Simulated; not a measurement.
# SrZn2Ge2: random packings, part 2 of 3

Aim: for SrZn2Ge2, see where random packings of this composition relax to.

DFT PBE, scalar-relativistic, plane waves, PAW. The steps go on from the part before.

### Step 6. The log goes on: atoms packed at random at 1.16 times the crystal's volume

Output, continued:

```text
relax step  17: F+E_penalty+E_count = -37548.75869037 eV  Δ(F+E_penalty+E_count) = -1.016e-1 eV  max|allowed force component| = 1.313e-1 eV/Å  Δτ_max = 0.2000 Å  P = +0.058 GPa  Ω = 210.033 Å³  energy of the carried Pulay correction = +7.842e-3 eV  (7 SCF iters, dr2 threshold 1.00e-6 eV, accepted)
relax step  18: F+E_penalty+E_count = -37548.77687672 eV  Δ(F+E_penalty+E_count) = -1.819e-2 eV  max|allowed force component| = 1.342e-2 eV/Å  Δτ_max = 0.0915 Å  P = -0.027 GPa  Ω = 210.166 Å³  energy of the carried Pulay correction = +7.809e-3 eV  (6 SCF iters, dr2 threshold 1.00e-6 eV, accepted)
relax step  19: F+E_penalty+E_count = -37548.53388686 eV  Δ(F+E_penalty+E_count) = +2.430e-1 eV  max|allowed force component| = 9.613e-1 eV/Å  Δτ_max = 0.1971 Å  P = +0.706 GPa  Ω = 208.899 Å³  energy of the carried Pulay correction = +8.128e-3 eV  (10 SCF iters, rejected (line search))
relax step  20: F+E_penalty+E_count = -37548.77722740 eV  Δ(F+E_penalty+E_count) = -3.507e-4 eV  max|allowed force component| = 2.057e-2 eV/Å  Δτ_max = 0.0162 Å  P = +0.008 GPa  Ω = 210.022 Å³  energy of the carried Pulay correction = +7.845e-3 eV  (10 SCF iters, accepted)
Basis set: ecut = 420 eV, 4105 PW (Γ), exchange–correlation on 90×80×90 points (8 copies of the dense FFT grid, shifted against one another)
Initial wavefunctions: pseudopotential atomic-orbital guess (no wavefunctions were taken with the density)
iter 1 solved again at ethr=3.88e-7 eV; its pass at ethr=3.10e-3 eV (dr2=4.81e-4 eV) is discarded
SCF iter   1: F=—  HF=-37548.770438 eV  |F-HF|=—  |Δ(HF+E_count)|=         —  Δρ=1.66e-4  dr2=1.57e-5  ethr=3.88e-7  ⟨swp⟩=3.0  Hψ=2116  notcnv=0
preconditioner: auto → Resta (q_TF=auto, 2.499 Å⁻¹)  ε∞=4.0  [insulator: Δε(μ)=1.974 eV  Ē_g=16.198 eV  σ=0.100 eV  W_gap=1.00  n_scr=56 (ndim 8)  ℏωp=28.1 eV  f_vac=0.000  D(μ)=0.00/eV (n_scr^D=0)  ε∞_Penn≈4.0]
SCF iter   2: F=—  HF=-37548.770423 eV  |F-HF|=—  |Δ(HF+E_count)|=   1.49e-5  Δρ=2.35e-4  dr2=5.75e-5  ethr=1.26e-8  ⟨swp⟩=2.0  Hψ=540  notcnv=0
SCF iter   3: F=—  HF=-37548.770470 eV  |F-HF|=—  |Δ(HF+E_count)|=   4.65e-5  Δρ=3.84e-5  dr2=8.89e-7  ethr=1.26e-8  ⟨swp⟩=2.0  Hψ=436  notcnv=0
SCF iter   4: F=—  HF=-37548.770392 eV  |F-HF|=—  |Δ(HF+E_count)|=   7.70e-5  Δρ=7.44e-6  dr2=6.53e-8  ethr=7.17e-10  ⟨swp⟩=2.0  Hψ=540  notcnv=0
SCF iter   5: F=—  HF=-37548.770393 eV  |F-HF|=—  |Δ(HF+E_count)|=   5.96e-8  Δρ=5.55e-6  dr2=2.02e-8  ethr=5.27e-11  ⟨swp⟩=2.0  Hψ=540  notcnv=0
SCF iter   6: F=-37548.770393 eV  HF=-37548.770393 eV  |F-HF|=4.29e-10  |Δ(HF+E_count)|=   7.56e-8  Δρ=9.11e-7  dr2=6.13e-10  ethr=2.90e-12  ⟨swp⟩=3.0  Hψ=1352  notcnv=0
SCF 21 converged in 6 iterations: F = -37548.770393 eV  dr2 = 6.13e-10
relax step  21: F+E_penalty+E_count = -37548.77039262 eV  Δ(F+E_penalty+E_count) = +6.835e-3 eV  max|allowed force component| = 2.101e-2 eV/Å  Δτ_max = 0.0000 Å  P = +0.000 GPa  Ω = 210.022 Å³  stress off target by 7.36e-2 GPa  SCF on the basis re-selected at this cell (its energy is not comparable with the rows above)  (6 SCF iters)
basis re-selected at this cell: Δ(F+E_penalty+E_count) = +6.835e-3 eV, ΔP = -0.008 GPa vs the last step (what re-selecting the basis moved, of the pressure what is left beyond the Pulay correction that the steps carried, after the strain that the cell walked since its last selection, with what the two solves' SCF thresholds leave and, on support functions, any second-order correction that the steps lacked; it is no measure of the basis error at this ecutwfc). The dense FFT grid was sized anew with the basis: this SCF ran on 45×40×45 points, the steps before it on 45×45×45, so part of this shift can come from that change (see relax.cell in the input reference). This SCF's stress stands 7.36e-2 GPa from its target on what of the cell is left free (relax.cell.stress_tol is 3.00e-1 GPa) and its largest allowed force component is 2.10e-2 eV/Å (relax.f_tol is 4.00e-2 eV/Å): within both
SCF converged after 6 iterations
Free energy (F): -37548.770393 eV
Harris-Foulkes:  -37548.770393 eV  (|F-HF|=4.29e-10)
Internal energy: -37548.770393 eV  (E = F + TS)
E sigma→0 (E₀):  -37548.770393 eV
Fermi energy:    9.718414 eV
--- Per-component energies (eV) ---
  E_band       = -530.835733
  E_kinetic    = 1456.447552
  E_local      = -17997.616460  (includes V_loc(G=0)·N_el)
  E_nonlocal   = 4509.284604
  E_hartree    = 7588.024540
  E_xc         = -1201.212374
  E_vxc        = -794.556394  (∫ρ·V_xc dr)
  E_paw        = -20757.122728  (= ΣΔE_a)
  E_vpaw       = -2880.443249  (= ΣTr[D̂ρ^β])
  E_aug_tail   = -0.000138  (compensation charges beyond the density's cutoff)
  E_ewald      = -11146.575388
  E_smearing   = -0.000000  (= −TS)
  E_closure    = 0.000000  (closes the sum)
  Σ components = -37548.770393   (vs F -37548.770393, Δ=0.00e0)
--- Forces (eV/Å), atoms counted from 1 ---
  atom   1  Sr     0.00443882    -0.00064980     0.00352394
  atom   2  Sr    -0.00382404    -0.00264306    -0.00087917
  atom   3  Zn     0.00230851    -0.01837901     0.00183961
  atom   4  Zn     0.00295970     0.01939343     0.00281769
  atom   5  Zn     0.00234045     0.01924400    -0.00022625
  atom   6  Zn     0.00266724    -0.02101161    -0.00045454
  atom   7  Ge    -0.00508089    -0.00051735    -0.00209129
  atom   8  Ge    -0.00345986     0.00717557    -0.00791132
  atom   9  Ge     0.00319587    -0.00249792     0.00142883
  atom  10  Ge    -0.00554586    -0.00011439     0.00195262
  max |Σ_I F_I| component: 1.55e-7 eV/Å
--- Stress (GPa, compression-positive) ---
        0.057058       0.002280       0.011135
        0.002280      -0.071143      -0.014501
        0.011135      -0.014501       0.015583
  P = ⅓ Tr σ = 0.0005 GPa (0.005 kbar)
--- Band table (eV) ---
  k-point 0: bands = ["-25.6937", "-25.6884", "-14.6555", "-14.6392", "-14.6192", "-14.6190", "-14.6157", "-14.6155", "-14.5968", "-14.5714", "-14.5699", "-14.5681", "-14.5675", "-14.5660", "-14.5488", "-14.5482", "-14.5479", "-14.5471", "-14.5439", "-14.5224", "-14.5221", "-14.5130", "-7.8426", "-7.7856", "-7.7650", "-7.7559", "-7.7335", "-7.7063", "-0.8296", "0.5745", "0.9056", "1.7439", "2.0717", "2.1362", "2.2224", "2.2970", "2.3140", "2.3754", "2.3890", "2.4327", "2.4484", "2.4502", "2.4878", "2.5026", "2.5224", "2.5500", "2.5926", "2.6153", "2.6785", "2.7377", "2.9973", "3.7103", "4.2977", "4.9995", "5.8440", "7.2425", "7.4867", "7.5254", "7.8813", "8.4456", "8.6704", "8.7304", "10.7077", "11.3304", "11.5421", "11.6907", "12.3050", "12.6085", "12.6505", "12.8084", "12.9425", "13.6246", "13.8212", "13.8635", "14.2931"]
  k-point 1: bands = ["-25.6937", "-25.6884", "-14.6555", "-14.6393", "-14.6192", "-14.6190", "-14.6159", "-14.6152", "-14.5968", "-14.5714", "-14.5699", "-14.5680", "-14.5676", "-14.5660", "-14.5487", "-14.5484", "-14.5478", "-14.5472", "-14.5440", "-14.5226", "-14.5219", "-14.5130", "-7.8428", "-7.7856", "-7.7649", "-7.7560", "-7.7334", "-7.7061", "-0.8297", "0.5757", "0.9051", "1.7435", "2.0719", "2.1362", "2.2223", "2.2972", "2.3138", "2.3754", "2.3889", "2.4326", "2.4484", "2.4504", "2.4877", "2.5026", "2.5224", "2.5500", "2.5926", "2.6155", "2.6785", "2.7379", "2.9977", "3.7090", "4.2963", "5.0005", "5.8428", "7.2417", "7.4872", "7.5284", "7.8841", "8.4439", "8.6710", "8.7302", "10.7053", "11.3313", "11.5424", "11.6890", "12.3033", "12.6114", "12.6515", "12.8076", "12.9417", "13.6241", "13.8208", "13.8660", "14.2912"]
  k-point 2: bands = ["-25.6937", "-25.6884", "-14.6555", "-14.6392", "-14.6192", "-14.6190", "-14.6157", "-14.6155", "-14.5968", "-14.5714", "-14.5699", "-14.5681", "-14.5675", "-14.5660", "-14.5488", "-14.5482", "-14.5479", "-14.5472", "-14.5439", "-14.5224", "-14.5221", "-14.5130", "-7.8426", "-7.7856", "-7.7650", "-7.7559", "-7.7335", "-7.7063", "-0.8294", "0.5745", "0.9055", "1.7438", "2.0719", "2.1362", "2.2224", "2.2972", "2.3137", "2.3754", "2.3890", "2.4327", "2.4483", "2.4503", "2.4878", "2.5026", "2.5224", "2.5499", "2.5926", "2.6154", "2.6785", "2.7378", "2.9972", "3.7103", "4.2968", "5.0009", "5.8429", "7.2421", "7.4879", "7.5263", "7.8813", "8.4443", "8.6707", "8.7312", "10.7061", "11.3295", "11.5420", "11.6888", "12.3043", "12.6098", "12.6501", "12.8104", "12.9426", "13.6253", "13.8233", "13.8642", "14.2928"]
  k-point 3: bands = ["-25.6937", "-25.6884", "-14.6555", "-14.6393", "-14.6192", "-14.6190", "-14.6159", "-14.6152", "-14.5968", "-14.5714", "-14.5699", "-14.5680", "-14.5676", "-14.5660", "-14.5487", "-14.5484", "-14.5478", "-14.5471", "-14.5440", "-14.5226", "-14.5219", "-14.5130", "-7.8428", "-7.7856", "-7.7649", "-7.7559", "-7.7334", "-7.7061", "-0.8299", "0.5758", "0.9052", "1.7436", "2.0717", "2.1362", "2.2223", "2.2970", "2.3141", "2.3753", "2.3889", "2.4327", "2.4484", "2.4503", "2.4878", "2.5026", "2.5224", "2.5501", "2.5926", "2.6154", "2.6785", "2.7378", "2.9978", "3.7090", "4.2974", "4.9988", "5.8441", "7.2421", "7.4858", "7.5272", "7.8842", "8.4455", "8.6705", "8.7292", "10.7076", "11.3323", "11.5426", "11.6916", "12.3044", "12.6097", "12.6520", "12.8050", "12.9416", "13.6233", "13.8181", "13.8653", "14.2916"]
--- Relaxed structure (20 steps of the walk, 19 accepted, 1 SCFs on fresh bases) ---
  F+E_penalty+E_count = -37548.77039262 eV   max|allowed force component| = 2.101e-2 eV/Å   (the final SCF, on the basis selected at the relaxed cell)
  cell:  # Å, volume = 210.0218 Å³
    - [6.046937203335782, 0.001534866995631572, -0.0009171611294095036]
    - [-0.0017773136409381402, 5.741923483015841, 0.004912528580561376]
    - [-0.0009266881541053693, -0.002914237245592227, 6.04882935545474]
  atoms:
    - { symbol: Sr, position: [0.053193387965586904, 0.5017813719350303, 0.21818957240171624] }
    - { symbol: Sr, position: [0.5536774401011563, 0.5018993178113718, 0.7184157183804258] }
    - { symbol: Zn, position: [1.0535455162282035, 0.2823998358243186, 0.7182827105037904] }
    - { symbol: Zn, position: [0.5533005789821764, 0.7211305189610954, 0.21830032738128435] }
    - { symbol: Zn, position: [1.0534851195653603, 0.7210708144499002, 0.7182734440952615] }
    - { symbol: Zn, position: [0.5532422788744805, 0.2824643684269633, 0.21843457083600648] }
    - { symbol: Ge, position: [0.8036246375959074, 0.0017928846546295925, 0.4683890270204485] }
    - { symbol: Ge, position: [0.3036071683486744, 1.0015664981617314, -0.03140044499318833] }
    - { symbol: Ge, position: [0.30349548152278966, 1.0018232300635623, 0.4684719576599235] }
    - { symbol: Ge, position: [0.8038014354156652, 0.0017978217113972777, 0.9684699243143322] }
```

It took 1.9 min on 2 threads of Intel Xeon Platinum 8259CL at 2.50GHz (Skylake/Cascade Lake), shared host; peak memory 0.62 GiB.

Relaxation path:

```tsv
step	energy from step 1 (eV/cell)	largest force component (eV/Å)	pressure (GPa)	volume (Å³)
1	0.0000	1.4856	0.92	243.56
2	-1.0193	1.0659	0.12	234.50
3	-1.6050	0.5589	0.39	228.26
4	-2.0332	0.7514	0.57	225.60
5	-2.3538	0.6000	0.73	225.23
6	-2.6361	0.3205	0.44	224.58
7	-2.7287	0.1908	-0.14	226.31
8	-2.8449	0.2736	-0.48	225.56
9	-3.0153	0.4212	-0.52	222.99
10	-3.2580	0.4674	-0.46	219.80
11	-3.4932	0.4734	-0.40	217.03
12	-3.7848	0.4106	-0.13	214.29
13	-4.0160	0.2619	0.26	212.20
14	-4.2840	0.3839	0.18	211.92
15	-4.5717	0.4012	-0.05	211.75
16	-4.7591	0.2900	0.01	210.83
17	-4.8606	0.1313	0.06	210.03
18	-4.8788	0.0134	-0.03	210.17
19x	-4.6358	0.9613	0.71	208.90
20	-4.8792	0.0206	0.01	210.02
21	-4.8723	0.0210	0.00	210.02
```

Step 1 is the start. Step 21 repeats the geometry before on a plane-wave basis chosen anew for that cell, so the energy can jump there without any move; the table keeps such jumps. 1 step was tried and not accepted (marked x).

| input's cell | before | after | change |
| --- | --- | --- | --- |
| a (Å) | 6.149 | 6.047 | -1.7 % |
| b (Å) | 6.404 | 5.742 | -10.3 % |
| c (Å) | 6.195 | 6.049 | -2.4 % |
| α (°) | 87.10 | 89.98 | +2.88° |
| β (°) | 89.35 | 90.02 | +0.66° |
| γ (°) | 91.22 | 90.00 | -1.21° |
| volume (Å³/atom) | 24.36 | 21.00 | -13.8 % |

Largest move: Ge10, 2.19 Å, apart from the change of the cell.

### Step 7. The final cell at tighter settings

input.yaml

```yaml
crystal:
  lattice:
    - [6.046937, 0.001535, -0.000917]
    - [-0.001777, 5.741923, 0.004913]
    - [-0.000927, -0.002914, 6.048829]
  atoms:
    - { symbol: Sr, position: [0.053193388, 0.5017813719, 0.2181895724] }
    - { symbol: Sr, position: [0.5536774401, 0.5018993178, 0.7184157184] }
    - { symbol: Zn, position: [0.0535455162, 0.2823998358, 0.7182827105] }
    - { symbol: Zn, position: [0.553300579, 0.721130519, 0.2183003274] }
    - { symbol: Zn, position: [0.0534851196, 0.7210708144, 0.7182734441] }
    - { symbol: Zn, position: [0.5532422789, 0.2824643684, 0.2184345708] }
    - { symbol: Ge, position: [0.8036246376, 0.0017928847, 0.468389027] }
    - { symbol: Ge, position: [0.3036071683, 0.0015664982, 0.968599555] }
    - { symbol: Ge, position: [0.3034954815, 0.0018232301, 0.4684719577] }
    - { symbol: Ge, position: [0.8038014354, 0.0017978217, 0.9684699243] }
basis:
  ecutwfc: 420
kpoints:
  mp_grid: { grid: [4, 4, 4] }
hamiltonian:
  xc: pbe
scf:
  occupations: { method: gaussian, width: 0.02 }
  n_extra_bands: 8
output:
  forces: true
  stress: true
  eigenvalues: true
  populations: true
  dos:
    method: { smearing: { sigma: 0.1, scheme: gaussian } }
    projected: true
    de: 0.02
  write_density: true
  write_potential: true
  elf: true
  volumetric_format: npy
```

Command:

```bash
> dft run input.yaml --threads 2 --pin off --max-ram 4096MiB --backend cpu --events-out ev --progress --plain --runs-dir out
```

Log, cut to the lines that bear on the results:

```text
Warning: RAYON_NUM_THREADS=2 ignored (pool sized by the plan → 2); use --threads N
scf.n_extra_bands = 8 over 62 filled bands (N_el = 124.0): the run solves 70 bands
[...]
[... 4 set-up lines as earlier in the session ...]
[...]
        0.001797      -2.021454      -0.007917
        0.009606      -0.007917       1.568326
  P = ⅓ Tr σ = 0.3819 GPa (3.819 kbar)
--- Band table (eV; the first three rows and the last of 36) ---
[...]
--- Löwdin populations: 10 sites ---
  site symbol       q [e]
     0     Sr      8.5739
     1     Sr      8.5741
     2     Zn     11.1324
     3     Zn     11.1325
     4     Zn     11.1326
     5     Zn     11.1327
     6     Ge     15.1163
     7     Ge     15.1166
     8     Ge     15.1162
     9     Ge     15.1157
  spilling = 0.014977 (of n_electrons = 124.000000)
```

Run time: 34 s. Hardware: 2 threads of Intel Xeon Platinum 8259CL at 2.50GHz (Skylake/Cascade Lake), shared host; peak memory 0.76 GiB.

Site by site:

```tsv
atom	Löwdin electrons
Sr1	8.57
Sr2	8.57
Zn3	11.13
Zn4	11.13
Zn5	11.13
Zn6	11.13
Ge7	15.12
Ge8	15.12
Ge9	15.12
Ge10	15.12
```

The Löwdin counts miss 1.86 of the 124 electrons, which the atomic orbitals do not span, so they are no charges.

From dos.tsv and pdos.tsv, broadened by 0.1 eV: states an atom by window (eV from the Fermi level), up to where the solved bands end:

```tsv
from	to	total	Zn 3d	Ge 4p	Zn 4s	Ge 4s	Sr 5s
-8	-7	3.611	3.499	0.057	0.014	0.030	0.006
-7	-6	0.333	0.168	0.041	0.020	0.089	0.011
-6	-5	0.298	0.026	0.081	0.115	0.050	0.017
-5	-4	0.238	0.012	0.091	0.083	0.036	0.007
-4	-3	0.289	0.010	0.174	0.053	0.028	0.012
-3	-2	0.454	0.007	0.321	0.042	0.018	0.026
-2	-1	0.451	0.008	0.285	0.050	0.032	0.014
-1	0	0.271	0.003	0.176	0.015	0.017	0.008
0	1	0.349	0.003	0.127	0.056	0.028	0.034
```

The projections are the largest ones alone and need not add up to the total; deeper states lie under the table's range.

Density in a lattice plane of the grid's cell (edges 5.74 and 6.05 Å, at 0.053 of the third edge), which holds Sr and Zn.

Ten even steps from ' ' (0.05 e/Å³) to '@' (33.33 e/Å³):
```
                                            
                                            
                                            
            ....                ..          
          --##++..          ..++%%--        
          ==@@**..          ..**@@==        
          ..::..              ..::..        
                                            
                                            
                                            
                                            
                                            
                                            
                                            
                                            
                                            
                                            
                                            
                                            
                                            
```
Columns run along the first of these edges and rows up along the second, over one cell in 22 and 20 even steps from the bottom left corner. Atoms in the plane (fractional): Sr at (0.50, 0.22), Zn at (0.28, 0.72), Zn at (0.72, 0.72).

ELF in the same plane.

Ten even steps from ' ' (0.00) to '@' (0.85):
```
========------::::..........::::::----======
----------::::::----======----::::::--------
------::::::::::::--==++==--::::::::::::----
::::::::..      ..::--++==::..      ..::::::
..::::::..        ::--==--::          ::::::
..::::::          ::--==--::          ::::::
::::::::..      ..::--++--::..      ..::::::
::::::::::......::--==++==--::::....::::::--
--------::::::::----==++==----::::::::------
========----::::::::::::::::::::::----======
========----::....            ..::----======
====------::..  ..--==++++--..  ..::------==
------::::..  ..++%%@@@@@@%%++..  ..::::----
::::::....    ==%%@@@@%%@@@@%%==    ....::::
........    ..**@@@@++::++@@@@##..    ......
........    ..**@@@@==  --@@@@##..    ......
::::::....    ++@@@@%%##%%@@@@++..  ....::::
------::..    ::**@@@@@@@@@@**::    ..::----
====----::..    ..==**##**==::    ..::----==
========--::::..    ......    ....::--======
```
Columns run along the first of these edges and rows up along the second, over one cell in 22 and 20 even steps from the bottom left corner. Atoms in the plane (fractional): Sr at (0.50, 0.22), Zn at (0.28, 0.72), Zn at (0.72, 0.72).

Both are smooth fields of the valence electrons: close to the nuclei they are not physical.

Outside the cores ELF peaks at 0.64 beside Ge, off the lines to its neighbours, 1.4 Å from Ge; 0.50 between the atoms, 1.4 Å from Zn.

[end of part 2 of 3]
